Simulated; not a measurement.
TaB2Mo:

```
CELL_PARAMETERS angstrom
3.12205 0.00000 0.00000
0.00000 1.61160 4.28445
0.00000 -1.61160 4.28445
ATOMIC_POSITIONS crystal
Ta 0.00000 0.14600 0.14600
Mo 0.50000 0.85565 0.85565
B 0.00000 0.43972 0.43972
B 0.50000 0.55863 0.55863
```

The cell comes from a database or a generator and needn't be the stable form of this composition.

Base run:

```yaml
Program: an electronic-structure code
Functional: PBEsol
Potentials_or_basis: all-electron LAPW, scalar-relativistic
Cutoff: 246 eV
Density_cutoff: 984 eV
Basis_error_allowed: 0.002 eV/atom
k_mesh: 9 × 9 × 9
Occupations: fermi-dirac, width 0.05 eV
Spin: no spin polarisation
```

Its results: pressure -4.5 GPa; largest force 0.016 eV/Å.

Task: The run is repeated on the same cell with these changes: functional from PBEsol to LDA. What comes out?

Result: Pressure -10.1 GPa; largest force 0.063 eV/Å.

LDA binds more tightly than PBEsol, so the same cell stands under less pressure.

Not every run made on this cell is shown here.

Wall-clock times with 4 atoms in the input: PBEsol band structure, 61 s; LDA band structure, 64 s. They ran on 2 threads of Arm Neoverse V2. This isn't a like-for-like benchmark. The hosts were shared, so the times are rough. The program was a development build.
